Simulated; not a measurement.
# C₆H₁₀Si: a spread of methods and bases

How do the results and run time of C₆H₁₀Si respond when the settings are drawn wide?

Computed with an electronic-structure code, Gaussian basis. Level: the settings change from run to run.

1 further run of the same task is left out (it didn't finish). Runs told in other sessions of the task aren't counted.

**1. The geometry**

The geometry comes from an earlier relaxation with PBE0-D4 in a triple-zeta def2 set; it is a stationary point, not always the lowest conformer.

SMILES `C=C[SiH](C=C)C=C`, 17 atoms, charge 0, spin multiplicity 1.

Atoms are counted from 1 here; the program's logs count them from 0.

Bond lengths: C1–C2 1.330 Å, C1–H8 1.087 Å, C1–H9 1.087 Å, C2–Si3 1.865 Å, C2–H10 1.090 Å, Si3–C4 1.863 Å, Si3–C6 1.862 Å, Si3–H11 1.492 Å, C4–C5 1.330 Å, C4–H12 1.090 Å, C5–H13 1.087 Å, C5–H14 1.087 Å, C6–C7 1.330 Å, C6–H15 1.090 Å, C7–H16 1.087 Å, C7–H17 1.087 Å. Angles: C2–C1–H8 122.3°, C2–C1–H9 121.7°, H8–C1–H9 116.0°, C1–C2–Si3 123.7°, C1–C2–H10 118.0°, Si3–C2–H10 118.3°, C2–Si3–C4 109.4°, C2–Si3–C6 110.6°, C2–Si3–H11 108.9°, C4–Si3–C6 110.7°, C4–Si3–H11 110.1°, C6–Si3–H11 107.1°, Si3–C4–C5 123.6°, Si3–C4–H12 118.5°, C5–C4–H12 117.9°, C4–C5–H13 122.3°, C4–C5–H14 121.6°, H13–C5–H14 116.1° and more.

**2. wB97X/aug-cc-pVTZ**

Options: the search for lower states set to full.

in.yaml reads:

```yaml
crystal:
  periodic: [false, false, false]
  atoms:
    - {symbol: C, position_ang: [1.133275, -1.993245, 1.498941]}
    - {symbol: C, position_ang: [1.126530, -0.662808, 1.498386]}
    - {symbol: Si, position_ang: [0.564894, 0.369111, 0.050299]}
    - {symbol: C, position_ang: [0.398122, -0.715872, -1.455308]}
    - {symbol: C, position_ang: [-0.703139, -0.780071, -2.198689]}
    - {symbol: C, position_ang: [-1.049358, 1.214661, 0.435045]}
    - {symbol: C, position_ang: [-1.213506, 2.533471, 0.373381]}
    - {symbol: H, position_ang: [1.450598, -2.571847, 2.362499]}
    - {symbol: H, position_ang: [0.816683, -2.565880, 0.631218]}
    - {symbol: H, position_ang: [1.451734, -0.150010, 2.403171]}
    - {symbol: H, position_ang: [1.573945, 1.440174, -0.198839]}
    - {symbol: H, position_ang: [1.250554, -1.326072, -1.753359]}
    - {symbol: H, position_ang: [-0.773000, -1.413914, -3.078778]}
    - {symbol: H, position_ang: [-1.586038, -0.192613, -1.961678]}
    - {symbol: H, position_ang: [-1.899698, 0.605878, 0.741393]}
    - {symbol: H, position_ang: [-0.401858, 3.194349, 0.080919]}
    - {symbol: H, position_ang: [-2.158738, 3.014288, 0.611699]}
basis:
  gaussian: {orbitals: aug-cc-pVTZ}
hamiltonian: {xc: {name: wB97X}}
scf: {lower_state_search: full}
output: {forces: true}
```

Started as:

```bash
> dft run in.yaml --threads 4 --pin off --events-out ev --progress --plain --max-ram 11315MiB
```

The program printed, cut to the lines that bear on the results:

```text
Functional definition: wB97X
  name "wB97X"
  cite "Chai & Head-Gordon, J. Chem. Phys. 128, 084106 (2008) doi:10.1063/1.2834918"
  cite "Becke, J. Chem. Phys. 107, 8554 (1997) doi:10.1063/1.475007"
[...]
  # The coefficients of nought are those of the uniform gas.
[...]
      + exact_x_lr(omega)
[...]
      + integral(e_c_pw_opposite_spin*poly(b97_u_opposite, 1, cos1, cos2, cos3, cos4))
2159 factors; their error is unknown
873 factors; integrals over basis functions are off by at most 2.7e-5 eV
[...]
mean field -14261.70562530 eV, -524.1080147986 hartree, gradient 3.2e-5 eV, S^2 0.000000; 0 other end points of the search recorded, 0 dependent functions left out
[...]
reference -14261.70555267 eV, -524.1080121294 hartree; 30, 30 occupied and 526, 526 virtual orbitals, 2159 factors
Total energy: -14261.70555267 eV, -524.1080121294 hartree
Atom 0 at     1.133275    -1.993245     1.498941 Å, force     0.013403     0.045365     0.032199 eV/Å
Atom 1 at     1.126530    -0.662808     1.498386 Å, force     0.049003    -0.136881     0.133807 eV/Å
Atom 2 at     0.564894     0.369111     0.050299 Å, force     0.088459     0.105583    -0.017475 eV/Å
Atom 3 at     0.398122    -0.715872    -1.455308 Å, force    -0.050278    -0.104268    -0.160119 eV/Å
Atom 4 at    -0.703139    -0.780071    -2.198689 Å, force     0.050104    -0.019651     0.001561 eV/Å
Atom 5 at    -1.049358     1.214661     0.435045 Å, force    -0.137136     0.128620     0.030593 eV/Å
Atom 6 at    -1.213506     2.533471     0.373381 Å, force    -0.024584    -0.040949     0.011448 eV/Å
Atom 7 at     1.450598    -2.571847     2.362499 Å, force    -0.019383     0.044149    -0.049529 eV/Å
Atom 8 at     0.816683    -2.565880     0.631218 Å, force     0.016330     0.025841     0.029943 eV/Å
Atom 9 at     1.451734    -0.150010     2.403171 Å, force    -0.013740    -0.056562    -0.043117 eV/Å
Atom 10 at     1.573945     1.440174    -0.198839 Å, force    -0.008454    -0.007100    -0.001318 eV/Å
Atom 11 at     1.250554    -1.326072    -1.753359 Å, force    -0.062163     0.023962    -0.000801 eV/Å
Atom 12 at    -0.773000    -1.413914    -3.078778 Å, force     0.012742     0.037467     0.056624 eV/Å
Atom 13 at    -1.586038    -0.192613    -1.961678 Å, force     0.036096    -0.022282    -0.005973 eV/Å
Atom 14 at    -1.899698     0.605878     0.741393 Å, force     0.027594     0.051562    -0.017164 eV/Å
Atom 15 at    -0.401858     3.194349     0.080919 Å, force    -0.032458    -0.035124     0.012630 eV/Å
Atom 16 at    -2.158738     3.014288     0.611699 Å, force     0.054466    -0.039733    -0.013309 eV/Å
Dipole moment:    -0.103291    -0.068866     0.004202 e Å
```

Run time: 44 s. Hardware: 4 threads of Arm Neoverse V2, shared host; peak memory 3.3 GiB.

Largest force 0.198 eV/Å, dipole 0.60 D.

**3. BLYP/6-31G***

This run has multiplicity 3, atoms shaken by 0.03 Å, D3(BJ) with three-body dispersion.

in.yaml reads:

```yaml
crystal:
  periodic: [false, false, false]
  atoms:
    - {symbol: C, position_ang: [1.159752, -2.006358, 1.476289]}
    - {symbol: C, position_ang: [1.118735, -0.661360, 1.537609]}
    - {symbol: Si, position_ang: [0.546802, 0.391065, -0.053624]}
    - {symbol: C, position_ang: [0.395295, -0.729493, -1.432807]}
    - {symbol: C, position_ang: [-0.665990, -0.767533, -2.203490]}
    - {symbol: C, position_ang: [-1.071470, 1.217757, 0.443074]}
    - {symbol: C, position_ang: [-1.198290, 2.564901, 0.333258]}
    - {symbol: H, position_ang: [1.482263, -2.564536, 2.344033]}
    - {symbol: H, position_ang: [0.818928, -2.527599, 0.601208]}
    - {symbol: H, position_ang: [1.462018, -0.148603, 2.393835]}
    - {symbol: H, position_ang: [1.543539, 1.418520, -0.184484]}
    - {symbol: H, position_ang: [1.277918, -1.283393, -1.793986]}
    - {symbol: H, position_ang: [-0.738409, -1.404614, -3.046528]}
    - {symbol: H, position_ang: [-1.601045, -0.216563, -1.994533]}
    - {symbol: H, position_ang: [-1.915863, 0.521773, 0.718490]}
    - {symbol: H, position_ang: [-0.384967, 3.240736, 0.090376]}
    - {symbol: H, position_ang: [-2.184269, 3.042275, 0.592438]}
basis:
  gaussian: {orbitals: "6-31G*"}
magnetization: {spin_polarized: true, initial_magnetization: 2}
hamiltonian: {xc: {name: BLYP}, dispersion: d3bjatm}
```

Launched as before.

The program printed, cut to the lines that bear on the results:

```text
Functional definition: BLYP
  name "BLYP"
  cite "Becke, Phys. Rev. A 38, 3098 (1988) doi:10.1103/PhysRevA.38.3098"
  cite "Lee, Yang & Parr, Phys. Rev. B 37, 785 (1988) doi:10.1103/PhysRevB.37.785"
[...]
1632 factors; their error is unknown
[...]
mean field -14252.08088622 eV, -523.7543121610 hartree, gradient 2.8e-5 eV, S^2 2.005217; 4 other end points of the search recorded, 0 dependent functions left out
reference -14252.08125771 eV, -523.7543258133 hartree; 31, 29 occupied and 98, 100 virtual orbitals, 1632 factors
Total energy: -14253.01359882 eV, -523.7885887172 hartree
```

Wall time 9 s (4 threads of Arm Neoverse V2, shared host); peak memory 0.4 GiB.

⟨S²⟩ 2.005.

**4. RPBE/6-31++G****

Set apart from the defaults: coordinates scaled by 0.92, density fitting with cc-pVTZ-jkfit, D3(BJ) with three-body dispersion, high accuracy.

in.yaml reads:

```yaml
crystal:
  periodic: [false, false, false]
  atoms:
    - {symbol: C, position_ang: [1.042613, -1.833786, 1.379025]}
    - {symbol: C, position_ang: [1.036408, -0.609784, 1.378515]}
    - {symbol: Si, position_ang: [0.519702, 0.339583, 0.046275]}
    - {symbol: C, position_ang: [0.366272, -0.658602, -1.338883]}
    - {symbol: C, position_ang: [-0.646888, -0.717665, -2.022794]}
    - {symbol: C, position_ang: [-0.965409, 1.117488, 0.400241]}
    - {symbol: C, position_ang: [-1.116425, 2.330793, 0.343511]}
    - {symbol: H, position_ang: [1.334550, -2.366099, 2.173499]}
    - {symbol: H, position_ang: [0.751349, -2.360609, 0.580721]}
    - {symbol: H, position_ang: [1.335595, -0.138009, 2.210917]}
    - {symbol: H, position_ang: [1.448029, 1.324960, -0.182932]}
    - {symbol: H, position_ang: [1.150510, -1.219986, -1.613090]}
    - {symbol: H, position_ang: [-0.711160, -1.300801, -2.832475]}
    - {symbol: H, position_ang: [-1.459155, -0.177204, -1.804744]}
    - {symbol: H, position_ang: [-1.747722, 0.557408, 0.682082]}
    - {symbol: H, position_ang: [-0.369709, 2.938801, 0.074445]}
    - {symbol: H, position_ang: [-1.986039, 2.773145, 0.562763]}
basis:
  gaussian: {orbitals: "6-31++G**", fitting: {mean_field: cc-pVTZ-jkfit}}
hamiltonian: {xc: {name: RPBE}, dispersion: d3bjatm}
accuracy: high
```

Same command.

The program printed:

```text
Functional definition: RPBE
  name "RPBE"
  cite "Hammer, Hansen & Nørskov, Phys. Rev. B 59, 7413 (1999) doi:10.1103/PhysRevB.59.7413"
  cite "Perdew, Burke & Ernzerhof, Phys. Rev. Lett. 77, 3865 (1996) doi:10.1103/PhysRevLett.77.3865"
  parameter kappa = 0.804
  parameter beta = 0.06672455060314922
  exchange = rpbe_x(kappa = kappa, mu = beta*pi^2/3)
  correlation = pbe_c(beta = beta)
895 factors; integrals over basis functions are off by at most 1.3e-1 eV
mean field evaluation 1: about -14226.5222 eV, gradient 1.1e2 eV
mean field evaluation 2: about -14174.5033 eV, gradient 1.7e2 eV
mean field evaluation 4: about -14254.1932 eV, gradient 2.6e1 eV
mean field evaluation 8: about -14255.8481 eV, gradient 7.4e-2 eV
mean field evaluation 16: about -14255.8501 eV, gradient 1.0e-4 eV
mean field -14255.85014942 eV, -523.8928300290 hartree, gradient 8.8e-8 eV, S^2 0.000000; 0 other end points of the search recorded, 0 dependent functions left out
reference -14255.85015831 eV, -523.8928303556 hartree; 30, 30 occupied and 167, 167 virtual orbitals, 895 factors
Total energy: -14258.37765024 eV, -523.9857139708 hartree
```

Run time: 4.8 s. Hardware: 4 threads of Arm Neoverse V2, shared host; peak memory 0.37 GiB.

**5. r2SCAN/ANO-RCC-VTZP**

Set apart from the defaults: relativity set to none.

in.yaml reads:

```yaml
crystal:
  periodic: [false, false, false]
  atoms:
    - {symbol: C, position_ang: [1.133275, -1.993245, 1.498941]}
    - {symbol: C, position_ang: [1.126530, -0.662808, 1.498386]}
    - {symbol: Si, position_ang: [0.564894, 0.369111, 0.050299]}
    - {symbol: C, position_ang: [0.398122, -0.715872, -1.455308]}
    - {symbol: C, position_ang: [-0.703139, -0.780071, -2.198689]}
    - {symbol: C, position_ang: [-1.049358, 1.214661, 0.435045]}
    - {symbol: C, position_ang: [-1.213506, 2.533471, 0.373381]}
    - {symbol: H, position_ang: [1.450598, -2.571847, 2.362499]}
    - {symbol: H, position_ang: [0.816683, -2.565880, 0.631218]}
    - {symbol: H, position_ang: [1.451734, -0.150010, 2.403171]}
    - {symbol: H, position_ang: [1.573945, 1.440174, -0.198839]}
    - {symbol: H, position_ang: [1.250554, -1.326072, -1.753359]}
    - {symbol: H, position_ang: [-0.773000, -1.413914, -3.078778]}
    - {symbol: H, position_ang: [-1.586038, -0.192613, -1.961678]}
    - {symbol: H, position_ang: [-1.899698, 0.605878, 0.741393]}
    - {symbol: H, position_ang: [-0.401858, 3.194349, 0.080919]}
    - {symbol: H, position_ang: [-2.158738, 3.014288, 0.611699]}
basis:
  gaussian: {orbitals: ANO-RCC-VTZP}
hamiltonian: {xc: {name: r2SCAN}, pseudopotentials: {relativity: none}}
```

Launched as before.

The program printed, cut to the lines that bear on the results:

```text
Functional definition: r2SCAN
  name "r2SCAN"
  cite "Furness, Kaplan, Ning, Perdew & Sun, J. Phys. Chem. Lett. 11, 8208 (2020) doi:10.1021/acs.jpclett.0c02405"
  cite "Furness, Kaplan, Ning, Perdew & Sun, J. Phys. Chem. Lett. 11, 9248 (2020) doi:10.1021/acs.jpclett.0c03077"
  parent r2scan
[...]
2181 factors; their error is unknown
[...]
mean field -14255.54793625 eV, -523.8817238996 hartree, gradient 1.2e-5 eV, S^2 0.000000; 0 other end points of the search recorded, 0 dependent functions left out
reference -14255.54796185 eV, -523.8817248404 hartree; 30, 30 occupied and 324, 324 virtual orbitals, 2181 factors
WARN: the results are in doubt because the basis set is contracted for relativity, which is off
Total energy: -14255.54796185 eV, -523.8817248404 hartree
In doubt: the basis set is contracted for relativity, which is off
```

Wall time 14 s (4 threads of Arm Neoverse V2, shared host); peak memory 0.96 GiB.

[end of part 1 of 2]
